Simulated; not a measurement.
# GeH₃− (triplet): one geometry, many settings at a displaced geometry (v1)

What do other methods and options give for GeH₃− (triplet) at this geometry, and how long do they take?

Program: an electronic-structure code, Gaussian basis. Level of theory: the settings change from run to run. These are calculated values, not measurements.

28 further runs of the same task are left out: 6 for a known fault of the program, 11 that didn't finish, 11 set aside as unsound or not needed. Runs told in other sessions of the task aren't counted.

### Step 1. The geometry

The geometry is a PBE0/def2-TZVPD stationary point (not a proven minimum) with its atoms shifted at random (size 0.040 Å). No spin-orbit coupling is included. The filled d shell of Ge may be among the frozen orbitals whatever the setting's name suggests.

4 atoms, charge -1, spin multiplicity 3.

Atoms are counted from 1 here; the program's logs count them from 0.

Bond lengths: Ge1–H2 1.685 Å, Ge1–H3 1.700 Å, Ge1–H4 1.731 Å. Angles: H2–Ge1–H3 118.4°, H2–Ge1–H4 120.7°, H3–Ge1–H4 120.8°.

### Step 2. NEVPT2(2,3)/6-31G

The input, in.yaml:

```yaml
crystal:
  periodic: [false, false, false]
  atoms:
    - {symbol: Ge, position_ang: [0.000125, -0.000098, 0.001184]}
    - {symbol: H, position_ang: [1.685196, 0.030247, -0.016469]}
    - {symbol: H, position_ang: [-0.835924, 1.479848, -0.040682]}
    - {symbol: H, position_ang: [-0.858249, -1.503012, -0.028180]}
basis:
  gaussian: {orbitals: 6-31G}
total_charge: -1
magnetization: {spin_polarized: false, initial_magnetization: 2}
correlation: {method: sc_nevpt2, electrons: valence, active_space: {window: {electrons: 2, orbitals: 3}}}
accuracy: high
```

Launch:

```console
> dft run in.yaml --threads 1 --pin off --events-out ev --progress --plain --max-ram 2393MiB
```

Output:

```text
Functional definition: HF
  name "HF"
  cite "Fock, Z. Phys. 61, 126 (1930) doi:10.1007/BF01340294"
  parent pbe
  exchange = exact_x
  correlation = 0
592 factors; integrals over basis functions are off by at most 3.7e-9 eV
mean field evaluation 1: about -56506.8082 eV, gradient 9.5e0 eV
mean field evaluation 2: about -56506.8430 eV, gradient 9.5e0 eV
mean field evaluation 4: about -56507.3076 eV, gradient 8.8e-1 eV
mean field evaluation 8: about -56507.3179 eV, gradient 2.3e-1 eV
mean field evaluation 16: about -56507.3189 eV, gradient 1.8e-8 eV
mean field -56507.31889038 eV, -2076.6056671849 hartree, gradient 1.8e-8 eV, S^2 2.000000; 0 other end points of the search recorded, 0 dependent functions left out
reference -56507.31889038 eV, -2076.6056671849 hartree; 19, 17 occupied and 16, 18 virtual orbitals, 592 factors
state -56507.31889038 eV, -2076.6056671849 hartree
state -56507.31889038 eV, -2076.6056671849 hartree; corrected -56513.16980345 eV, -2076.8206842746 hartree
WARN: 1 active orbitals are nearly empty or full. The corrections depend on them more than the energy does, and are more stable in an active space without them
Total energy: -56513.16980345 eV, -2076.8206842746 hartree
```

Run time: 1.2 s. Hardware: 1 thread of Arm Neoverse V2, shared host.

From the report: 9 determinants; active occupations 1.00, 1.00, 0.00. The report marks this result as in doubt.

### Step 3. MP2 on ROHF/6-31G

Edit in.yaml of step 2 so:

```diff
@@ -11,3 +11,3 @@
 magnetization: {spin_polarized: false, initial_magnetization: 2}
-correlation: {method: sc_nevpt2, electrons: valence, active_space: {window: {electrons: 2, orbitals: 3}}}
-accuracy: high
+correlation: {method: mp2, electrons: all}
+output: {forces: true}
```

The command is unchanged.

Output, cut to the lines that bear on the results:

```text
Functional definition: HF
  name "HF"
  cite "Fock, Z. Phys. 61, 126 (1930) doi:10.1007/BF01340294"
  parent pbe
[...]
346 factors; integrals over basis functions are off by at most 5.7e-4 eV
[...]
mean field -56507.31835867 eV, -2076.6056476451 hartree, gradient 1.9e-6 eV, S^2 2.000000; 0 other end points of the search recorded, 0 dependent functions left out
[...]
reference -56507.31835867 eV, -2076.6056476451 hartree; 19, 17 occupied and 16, 18 virtual orbitals, 346 factors
second order -7.18361349 eV of doubles, -0.05013932 eV of singles
[...]
Total energy: -56514.55211149 eV, -2076.8714831579 hartree
Atom 0 at     0.000125    -0.000098     0.001184 Å, force    -0.158867    -0.066950    -0.207423 eV/Å
Atom 1 at     1.685196     0.030247    -0.016469 Å, force     1.007620     0.199643     0.073632 eV/Å
Atom 2 at    -0.835924     1.479848    -0.040682 Å, force    -0.279724     0.962569     0.062752 eV/Å
Atom 3 at    -0.858249    -1.503012    -0.028180 Å, force    -0.569029    -1.095261     0.071039 eV/Å
Dipole moment:     0.043839     0.041439     0.023516 e Å
```

Wall time 0.75 s (1 thread of Arm Neoverse V2, shared host).

### Step 4. HF (ROHF)/aug-cc-pVDZ

Edit in.yaml of step 3 so:

```diff
@@ -8,6 +8,6 @@
 basis:
-  gaussian: {orbitals: 6-31G}
+  gaussian: {orbitals: aug-cc-pVDZ}
 total_charge: -1
 magnetization: {spin_polarized: false, initial_magnetization: 2}
-correlation: {method: mp2, electrons: all}
-output: {forces: true}
+hamiltonian: {xc: hf}
+output: {orbitals: {seedname: orbitals}}
```

The command is unchanged.

Output:

```text
Functional definition: HF
  name "HF"
  cite "Fock, Z. Phys. 61, 126 (1930) doi:10.1007/BF01340294"
  parent pbe
  exchange = exact_x
  correlation = 0
659 factors; integrals over basis functions are off by at most 7.7e-4 eV
mean field evaluation 1: about -56515.3703 eV, gradient 1.5e1 eV
mean field evaluation 2: about -56515.3697 eV, gradient 1.5e1 eV
mean field evaluation 4: about -56517.1278 eV, gradient 1.2e0 eV
mean field evaluation 8: about -56517.1570 eV, gradient 2.6e-3 eV
mean field evaluation 16: about -56517.1181 eV, gradient 1.6e0 eV
mean field evaluation 32: about -56516.1187 eV, gradient 7.3e0 eV
mean field evaluation 64: about -56516.3935 eV, gradient 3.1e0 eV
mean field -56517.15695410 eV, -2076.9672093583 hartree, gradient 1.6e-5 eV, S^2 2.000000; 2 other end points of the search recorded, 0 dependent functions left out
reference -56517.15695410 eV, -2076.9672093583 hartree; 19, 17 occupied and 44, 46 virtual orbitals, 659 factors
Total energy: -56517.15695410 eV, -2076.9672093583 hartree
```

It took 1.7 s on 1 thread of Arm Neoverse V2, shared host.

### Step 5. CASSCF(8,7)/STO-3G

Edit in.yaml of step 4 so:

```diff
@@ -8,6 +8,5 @@
 basis:
-  gaussian: {orbitals: aug-cc-pVDZ}
+  gaussian: {orbitals: STO-3G}
 total_charge: -1
 magnetization: {spin_polarized: false, initial_magnetization: 2}
-hamiltonian: {xc: hf}
-output: {orbitals: {seedname: orbitals}}
+correlation: {active_space: {window: {electrons: 8, orbitals: 7}}}
```

Same command.

Output:

```text
Functional definition: HF
  name "HF"
  cite "Fock, Z. Phys. 61, 126 (1930) doi:10.1007/BF01340294"
  parent pbe
  exchange = exact_x
  correlation = 0
209 factors; integrals over basis functions are off by at most 1.6e-5 eV
mean field evaluation 1: about -55866.8552 eV, gradient 3.9e0 eV
mean field evaluation 2: about -55866.8825 eV, gradient 3.9e0 eV
mean field evaluation 4: about -55867.0210 eV, gradient 3.0e-1 eV
mean field evaluation 8: about -55867.0227 eV, gradient 1.5e-6 eV
mean field -55867.02272443 eV, -2053.0752170947 hartree, gradient 4.3e-6 eV, S^2 2.000000; 0 other end points of the search recorded, 0 dependent functions left out
reference -55867.02272443 eV, -2053.0752170947 hartree; 19, 17 occupied and 2, 4 virtual orbitals, 209 factors
state -55868.62213604 eV, -2053.1339943873 hartree
Total energy: -55868.62213604 eV, -2053.1339943873 hartree
```

Wall time 2.2 s (1 thread of Arm Neoverse V2, shared host).

From the report: 1,225 determinants; active occupations 1.99, 1.96, 1.96, 1.00, 1.00, 0.05, 0.05.

### Step 6. BCCD on UHF/def2-mTZVP

Edit in.yaml of step 5 so:

```diff
@@ -8,5 +8,6 @@
 basis:
-  gaussian: {orbitals: STO-3G}
+  gaussian: {orbitals: def2-mTZVP}
 total_charge: -1
-magnetization: {spin_polarized: false, initial_magnetization: 2}
-correlation: {active_space: {window: {electrons: 8, orbitals: 7}}}
+magnetization: {spin_polarized: true, initial_magnetization: 2}
+correlation: {method: bccd, electrons: outside_noble_gas}
+scf: {omitted_lower_state_checks: [cluster_reference]}
```

Launched as before.

Output, cut to the lines that bear on the results:

```text
Functional definition: HF
  name "HF"
  cite "Fock, Z. Phys. 61, 126 (1930) doi:10.1007/BF01340294"
  parent pbe
[...]
449 factors; integrals over basis functions are off by at most 3.5e-4 eV
[...]
mean field -56517.43930391 eV, -2076.9775855225 hartree, gradient 2.5e-6 eV, S^2 2.025960; 0 other end points of the search recorded, 0 dependent functions left out
14 core orbitals not correlated: weight in the atoms' cores, before any rotation towards them, 1.000 or more for the frozen orbitals, at most 0.000 for the correlated occupied ones
reference -56517.43930391 eV, -2076.9775855225 hartree; 5, 3 occupied and 26, 28 virtual orbitals, 449 factors
second order -2.19469781 eV of doubles, -0.00000000 eV of singles
cycle   1  -2.66369848 eV  change   -4.7e-1 eV  update   6.8e-2
[...]
cycle  11  -2.90645352 eV  change   -5.1e-6 eV  update   5.9e-6
Total energy: -56520.34575743 eV, -2077.0843957193 hartree
Checks for a lower state left out: cluster_reference
```

Wall time 0.72 s (1 thread of Arm Neoverse V2, shared host).

From the report: ⟨S²⟩ of the determinant 2.026 (pure triplet: 2.00); correlation -2.9065 eV; largest double amplitude 0.04.

### Step 7. MP2 on ROHF/def2-mTZVP

Edit in.yaml of step 6 so:

```diff
@@ -10,4 +10,4 @@
 total_charge: -1
-magnetization: {spin_polarized: true, initial_magnetization: 2}
-correlation: {method: bccd, electrons: outside_noble_gas}
-scf: {omitted_lower_state_checks: [cluster_reference]}
+magnetization: {spin_polarized: false, initial_magnetization: 2}
+correlation: {method: mp2, electrons: outside_noble_gas}
+accuracy: high
```

Same command.

Output, cut to the lines that bear on the results:

```text
Functional definition: HF
  name "HF"
  cite "Fock, Z. Phys. 61, 126 (1930) doi:10.1007/BF01340294"
  parent pbe
[...]
796 factors; integrals over basis functions are off by at most 4.4e-9 eV
[...]
mean field -56517.29203197 eV, -2076.9721733785 hartree, gradient 1.5e-8 eV, S^2 2.000000; 0 other end points of the search recorded, 0 dependent functions left out
[...]
14 core orbitals not correlated: weight in the atoms' cores, before any rotation towards them, 1.000 or more for the frozen orbitals, at most 0.000 for the correlated occupied ones
reference -56517.29203197 eV, -2076.9721733785 hartree; 5, 3 occupied and 26, 28 virtual orbitals, 796 factors
second order -2.26995329 eV of doubles, -0.07281553 eV of singles
Total energy: -56519.63480079 eV, -2077.0582685446 hartree
```

It took 0.87 s on 1 thread of Arm Neoverse V2, shared host.

### Step 8. CCSD on ROHF/def2-SVPD

Edit in.yaml of step 7 so:

```diff
@@ -8,6 +8,5 @@
 basis:
-  gaussian: {orbitals: def2-mTZVP}
+  gaussian: {orbitals: def2-SVPD}
 total_charge: -1
 magnetization: {spin_polarized: false, initial_magnetization: 2}
-correlation: {method: mp2, electrons: outside_noble_gas}
-accuracy: high
+correlation: {method: ccsd, electrons: valence}
```

The command is unchanged.

Output, cut to the lines that bear on the results:

```text
Functional definition: HF
  name "HF"
  cite "Fock, Z. Phys. 61, 126 (1930) doi:10.1007/BF01340294"
  parent pbe
[...]
606 factors; integrals over basis functions are off by at most 1.1e-3 eV
[...]
mean field -56510.45966606 eV, -2076.7210885623 hartree, gradient 7.4e-7 eV, S^2 2.000000; 2 other end points of the search recorded, 0 dependent functions left out
determinant -56510.45966606 eV, -2076.7210885623 hartree, with singles and doubles -56517.75646560 eV, -2076.9892409997 hartree
determinant -56509.02910857 eV, -2076.6685165444 hartree, with singles and doubles -56516.13211334 eV, -2076.9295471551 hartree
9 core orbitals not correlated: weight in the atoms' cores, before any rotation towards them, 1.000 or more for the frozen orbitals, at most 0.000 for the correlated occupied ones
reference -56510.45966606 eV, -2076.7210885623 hartree; 10, 8 occupied and 43, 45 virtual orbitals, 606 factors
second order -6.73689344 eV of doubles, -0.07754726 eV of singles
cycle   1  -7.29602390 eV  change    7.8e-4 eV  update   2.0e-3
[...]
cycle   7  -7.29619183 eV  change    7.8e-6 eV  update   1.1e-5
Total energy: -56517.75585788 eV, -2076.9892186664 hartree
```

Wall time 7 s (1 thread of Arm Neoverse V2, shared host).

From the report: correlation -7.2962 eV; T1 0.022; largest double amplitude 0.03.

### Step 9. CCSD(T)/aug-cc-pVDZ

Edit in.yaml of step 8 so:

```diff
@@ -8,5 +8,9 @@
 basis:
-  gaussian: {orbitals: def2-SVPD}
+  gaussian: {orbitals: aug-cc-pVDZ}
 total_charge: -1
-magnetization: {spin_polarized: false, initial_magnetization: 2}
-correlation: {method: ccsd, electrons: valence}
+magnetization: {spin_polarized: true, initial_magnetization: 2}
+hamiltonian: {xc: {name: B3LYP}}
+correlation: {method: ccsd_t, electrons: outside_noble_gas}
+accuracy: high
+scf: {omitted_lower_state_checks: [cluster_reference]}
+output: {forces: true}
```

Launched as before.

Output, cut to the lines that bear on the results:

```text
Functional definition: B3LYP
  name "B3LYP"
  cite "Stephens, Devlin, Chabalowski & Frisch, J. Phys. Chem. 98, 11623 (1994) doi:10.1021/j100096a001"
  cite "Becke, Phys. Rev. A 38, 3098 (1988) doi:10.1103/PhysRevA.38.3098"
  cite "Lee, Yang & Parr, Phys. Rev. B 37, 785 (1988) doi:10.1103/PhysRevB.37.785"
  cite "Vosko, Wilk & Nusair, Can. J. Phys. 58, 1200 (1980) doi:10.1139/p80-159"
[...]
1235 factors; integrals over basis functions are off by at most 4.7e-9 eV
[...]
mean field -56565.35377606 eV, -2078.7384098962 hartree, gradient 5.1e-8 eV, S^2 2.002741; 0 other end points of the search recorded, 0 dependent functions left out
14 core orbitals not correlated: weight in the atoms' cores, before any rotation towards them, 0.999 or more for the frozen orbitals, at most 0.000 for the correlated occupied ones
reference -56516.81349965 eV, -2076.9545876401 hartree; 5, 3 occupied and 44, 46 virtual orbitals, 1235 factors
second order -3.32581240 eV of doubles, -0.19640947 eV of singles
cycle   1  -3.99497055 eV  change   -4.8e-1 eV  update   5.9e-2
[...]
cycle  26  -4.18232496 eV  change   2.5e-11 eV  update  5.6e-10
perturbative correction -0.14009360 eV, -0.0051483449 hartree
[...]
Total energy: -56521.13591821 eV, -2077.1134335922 hartree
Atom 0 at     0.000125    -0.000098     0.001184 Å, force    -0.169326    -0.095925    -0.020953 eV/Å
Atom 1 at     1.685196     0.030247    -0.016469 Å, force    -0.450558     0.000879     0.001539 eV/Å
Atom 2 at    -0.835924     1.479848    -0.040682 Å, force     0.286588    -0.463666     0.010769 eV/Å
Atom 3 at    -0.858249    -1.503012    -0.028180 Å, force     0.333297     0.558711     0.008646 eV/Å
Dipole moment:     0.015685     0.010813    -0.023770 e Å
Checks for a lower state left out: cluster_reference
```

Wall time 32 s (1 thread of Arm Neoverse V2, shared host); peak memory 0.41 GiB.

From the report: ⟨S²⟩ of the determinant 2.003 (pure triplet: 2.00); correlation -4.3224 eV; T1 0.025; largest double amplitude 0.03. The orbitals are Kohn-Sham ones, so correlation energy and T1 don't compare with those on Hartree-Fock orbitals.

### Step 10. CISD/def2-SVPD

The input, in.yaml:

```yaml
crystal:
  periodic: [false, false, false]
  atoms:
    - {symbol: Ge, position_ang: [0.000125, -0.000098, 0.001184]}
    - {symbol: H, position_ang: [1.685196, 0.030247, -0.016469]}
    - {symbol: H, position_ang: [-0.835924, 1.479848, -0.040682]}
    - {symbol: H, position_ang: [-0.858249, -1.503012, -0.028180]}
basis:
  gaussian: {orbitals: def2-SVPD, fitting: {mean_field: def2-universal-jkfit}}
total_charge: -1
magnetization: {spin_polarized: false, initial_magnetization: 2}
correlation: {active_space: {ras: {orbitals: [8, 2, 43], electrons: 18, max_holes: 2, max_particles: 2}, fixed_orbitals: true}}
accuracy: high
output: {forces: true}
```

The command is unchanged.

Output, cut to the lines that bear on the results:

```text
Functional definition: HF
  name "HF"
  cite "Fock, Z. Phys. 61, 126 (1930) doi:10.1007/BF01340294"
  parent pbe
[...]
320 factors; integrals over basis functions are off by at most 4.9e-1 eV
[...]
mean field -56510.45683875 eV, -2076.7209846606 hartree, gradient 1.3e-8 eV, S^2 2.000000; 1 other end points of the search recorded, 0 dependent functions left out
reference -56510.45683875 eV, -2076.7209846606 hartree; 19, 17 occupied and 43, 45 virtual orbitals, 320 factors
state -56517.16629247 eV, -2076.9675525371 hartree
[...]
Total energy: -56517.16629247 eV, -2076.9675525371 hartree
Atom 0 at     0.000125    -0.000098     0.001184 Å, force    -0.152331    -0.076599    -0.117249 eV/Å
Atom 1 at     1.685196     0.030247    -0.016469 Å, force    -0.132530     0.053904     0.036020 eV/Å
Atom 2 at    -0.835924     1.479848    -0.040682 Å, force     0.167780    -0.135714     0.040587 eV/Å
Atom 3 at    -0.858249    -1.503012    -0.028180 Å, force     0.117080     0.158409     0.040642 eV/Å
Dipole moment:     0.027766     0.023426     0.004290 e Å
```

It took 54 s on 1 thread of Arm Neoverse V2, shared host; peak memory 0.46 GiB.

From the report: 1,004,193 determinants.

### Step 11. The runs in one table

Where basis and cores are those of an earlier UCCSDT(Q)/aug-cc-pVDZ run (-56521.3532 eV), and the records show the same count of frozen orbitals and kind of state, the miss against it is given; a blank cell means that this couldn't be shown. † marks a result that the program doubts.

```tsv
level	correlated	functions	energy (eV)	from UCCSDT(Q) (meV)	time
NEVPT2(2,3)/6-31G †	valence	35	-56513.1698		1.2 s
MP2 on ROHF/6-31G	all	35	-56514.5521		0.75 s
HF (ROHF)/aug-cc-pVDZ		63	-56517.1570	4196.2	1.7 s
CASSCF(8,7)/STO-3G		21	-55868.6221		2.2 s
BCCD on UHF/def2-mTZVP	outside noble gas	45	-56520.3458		0.72 s
MP2 on ROHF/def2-mTZVP	outside noble gas	45	-56519.6348		0.87 s
CCSD on ROHF/def2-SVPD	valence	62	-56517.7559		7 s
CCSD(T)/aug-cc-pVDZ (on B3LYP orbitals)	outside noble gas	63	-56521.1359	217.3	32 s
CISD/def2-SVPD	valence	62	-56517.1663		54 s
```

### Step 12. What came out

| quantity | value |
| --- | --- |
| runs | 9 |
| quickest | BCCD on UHF/def2-mTZVP, 0.72 s |
| slowest | CISD/def2-SVPD, 54 s |

What this shows: Total energies in different bases, with other cores or another treatment of relativity can't be set against each other. «valence» and «outside noble gas» are the program's key words; the logs give how many orbitals each freezes, and for Ga to Kr the 3d shell needn't follow the word's plain sense. CISD/def2-SVPD took 75 times as long as BCCD on UHF/def2-mTZVP; the jobs differ in more than the method. Hartree-Fock, CASSCF and CASCI lack dynamic correlation by design. Cores frozen from Kohn-Sham orbitals shift the total energy.

The anion's highest level is positive in at least one run, so there the basis alone may hold the extra electron.
